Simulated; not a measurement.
**Molecular dynamics of Na7H8O8**

The input (input.yaml):

```yaml
crystal:
  lattice:
    - [6.868, 0.0, 0.0]
    - [0.0, 6.856, 0.0]
    - [-1.375549, 0.0, 5.708187]
  atoms:
    - { symbol: Na, position: [0.2545, 0.125, 0.829] }
    - { symbol: H, position: [0.334, 0.375, 0.614] }
    - { symbol: H, position: [0.166, 0.125, 0.386] }
    - { symbol: O, position: [0.4685, 0.375, 0.773] }
    - { symbol: O, position: [0.0315, 0.125, 0.227] }
    - { symbol: Na, position: [0.2455, 0.875, 0.171] }
    - { symbol: Na, position: [0.2545, 0.625, 0.829] }
    - { symbol: H, position: [0.334, 0.875, 0.614] }
    - { symbol: H, position: [0.166, 0.625, 0.386] }
    - { symbol: O, position: [0.4685, 0.875, 0.773] }
    - { symbol: O, position: [0.0315, 0.625, 0.227] }
    - { symbol: Na, position: [0.7455, 0.375, 0.171] }
    - { symbol: Na, position: [0.7545, 0.125, 0.829] }
    - { symbol: H, position: [0.834, 0.375, 0.614] }
    - { symbol: H, position: [0.666, 0.125, 0.386] }
    - { symbol: O, position: [0.9685, 0.375, 0.773] }
    - { symbol: O, position: [0.5315, 0.125, 0.227] }
    - { symbol: Na, position: [0.7455, 0.875, 0.171] }
    - { symbol: Na, position: [0.7545, 0.625, 0.829] }
    - { symbol: H, position: [0.834, 0.875, 0.614] }
    - { symbol: H, position: [0.666, 0.625, 0.386] }
    - { symbol: O, position: [0.9685, 0.875, 0.773] }
    - { symbol: O, position: [0.5315, 0.625, 0.227] }
basis:
  ecutwfc: 420.0
kpoints:
  mp_grid: { grid: [2, 2, 2] }
hamiltonian:
  xc: lda
scf:
  occupations: { method: fermi_dirac, width: 0.05 }
  lower_state_search: "off"
md:
  timestep: 0.5
  n_steps: 130
  ensemble: nvt_langevin
  temperature: 900.0
  initial_velocities: maxwell_boltzmann
  seed: 243427
  friction: 0.02
```

Launched with:

```bash
$ dft run input.yaml --threads 1 --pin off --max-ram 3072MiB --backend cpu --events-out ev --progress --plain --runs-dir out
```

It starts from an unrelaxed structure (largest force component 3.63 eV/Å).

Output, in part (one step line in 5):

```
md step     0: t =     0.00 fs  T =   860.9 K  F+E_penalty+E_count = -14832.41498564 eV  E_kin = 2.559348 eV  (11 SCF iters)
md step     5: t =     2.50 fs  T =  1861.3 K  F+E_penalty+E_count = -14835.38139231 eV  E_kin = 5.533520 eV  (7 SCF iters)
md step    10: t =     5.00 fs  T =  1325.1 K  F+E_penalty+E_count = -14834.38246063 eV  E_kin = 3.939496 eV  (13 SCF iters)
md step    15: t =     7.50 fs  T =  1780.6 K  F+E_penalty+E_count = -14835.93943331 eV  E_kin = 5.293632 eV  (10 SCF iters)
md step    20: t =    10.00 fs  T =  1067.5 K  F+E_penalty+E_count = -14833.91172906 eV  E_kin = 3.173658 eV  (13 SCF iters)
md step    25: t =    12.50 fs  T =  1776.9 K  F+E_penalty+E_count = -14836.13142548 eV  E_kin = 5.282695 eV  (10 SCF iters)
md step    30: t =    15.00 fs  T =  1507.7 K  F+E_penalty+E_count = -14835.51499779 eV  E_kin = 4.482340 eV  (13 SCF iters)
md step    35: t =    17.50 fs  T =  1610.6 K  F+E_penalty+E_count = -14836.27488664 eV  E_kin = 4.788400 eV  (9 SCF iters)
md step    40: t =    20.00 fs  T =  1345.0 K  F+E_penalty+E_count = -14835.17372817 eV  E_kin = 3.998699 eV  (12 SCF iters)
md step    45: t =    22.50 fs  T =  1749.0 K  F+E_penalty+E_count = -14836.46266881 eV  E_kin = 5.199633 eV  (10 SCF iters)
md step    50: t =    25.00 fs  T =  1662.1 K  F+E_penalty+E_count = -14837.01911785 eV  E_kin = 4.941493 eV  (14 SCF iters)
md step    55: t =    27.50 fs  T =  1230.4 K  F+E_penalty+E_count = -14836.09194747 eV  E_kin = 3.658100 eV  (9 SCF iters)
md step    60: t =    30.00 fs  T =  1153.3 K  F+E_penalty+E_count = -14835.99439658 eV  E_kin = 3.428756 eV  (12 SCF iters)
md step    65: t =    32.50 fs  T =  1168.7 K  F+E_penalty+E_count = -14836.18988192 eV  E_kin = 3.474441 eV  (9 SCF iters)
md step    70: t =    35.00 fs  T =  1375.2 K  F+E_penalty+E_count = -14836.96073087 eV  E_kin = 4.088522 eV  (13 SCF iters)
md step    75: t =    37.50 fs  T =   896.9 K  F+E_penalty+E_count = -14835.84759808 eV  E_kin = 2.666569 eV  (8 SCF iters)
md step    80: t =    40.00 fs  T =  1287.5 K  F+E_penalty+E_count = -14836.68420537 eV  E_kin = 3.827789 eV  (14 SCF iters)
md step    85: t =    42.50 fs  T =  1196.8 K  F+E_penalty+E_count = -14836.49557671 eV  E_kin = 3.558183 eV  (9 SCF iters)
md step    90: t =    45.00 fs  T =  1408.7 K  F+E_penalty+E_count = -14837.28714363 eV  E_kin = 4.188155 eV  (13 SCF iters)
md step    95: t =    47.50 fs  T =  1047.0 K  F+E_penalty+E_count = -14836.56504155 eV  E_kin = 3.112768 eV  (9 SCF iters)
md step   100: t =    50.00 fs  T =  1327.8 K  F+E_penalty+E_count = -14837.35628301 eV  E_kin = 3.947586 eV  (13 SCF iters)
md step   105: t =    52.50 fs  T =  1018.9 K  F+E_penalty+E_count = -14836.83024420 eV  E_kin = 3.029250 eV  (10 SCF iters)
md step   110: t =    55.00 fs  T =  1412.4 K  F+E_penalty+E_count = -14837.77451863 eV  E_kin = 4.198905 eV  (12 SCF iters)
md step   115: t =    57.50 fs  T =  1202.8 K  F+E_penalty+E_count = -14837.25747169 eV  E_kin = 3.575769 eV  (9 SCF iters)
md step   120: t =    60.00 fs  T =  1461.3 K  F+E_penalty+E_count = -14837.89595059 eV  E_kin = 4.344271 eV  (12 SCF iters)
md step   125: t =    62.50 fs  T =  1294.8 K  F+E_penalty+E_count = -14837.49475302 eV  E_kin = 3.849378 eV  (8 SCF iters)
md step   130: t =    65.00 fs  T =  1210.7 K  F+E_penalty+E_count = -14837.79702879 eV  E_kin = 3.599444 eV  (12 SCF iters)
```

All steps were run. The mean temperature of the second half is 37 % above the set value. A run of 0.065 ps of so small a system gives no equilibrium averages. Limits of this set-up: coarse k mesh, odd electron count without spin.

Mean squared displacements from the first frame to the last, about the centre of mass: Na 0.18 Å², H 2.24 Å², O 0.18 Å².

Last frame:

```xyz
23
Lattice="6.8680 0.0000 0.0000 0.0000 6.8560 0.0000 -1.3755 0.0000 5.7082" Properties=species:S:1:pos:R:3
Na 0.565 0.524 4.449
H 2.237 2.484 3.206
H 0.334 1.358 0.751
O 2.105 2.436 4.198
O -0.417 0.898 1.223
Na 0.938 5.913 1.289
Na 0.806 4.157 4.785
H 2.382 5.282 3.168
H -0.674 3.652 1.972
O 2.482 5.865 4.013
O -0.534 4.451 1.396
Na 4.849 2.611 1.391
Na 3.848 0.889 4.532
H 6.399 2.475 2.945
H 2.986 1.103 0.071
O 5.710 2.482 3.716
O 2.945 0.676 1.006
Na 4.889 6.244 1.556
Na 4.157 4.314 4.748
H 5.181 5.865 3.784
H 2.847 3.322 1.423
O 5.662 6.129 4.594
O 3.235 4.263 1.363
```

Time of the run: 17 min on 1 thread of Arm Neoverse V1, on a shared host, peak memory 0.59 GiB.
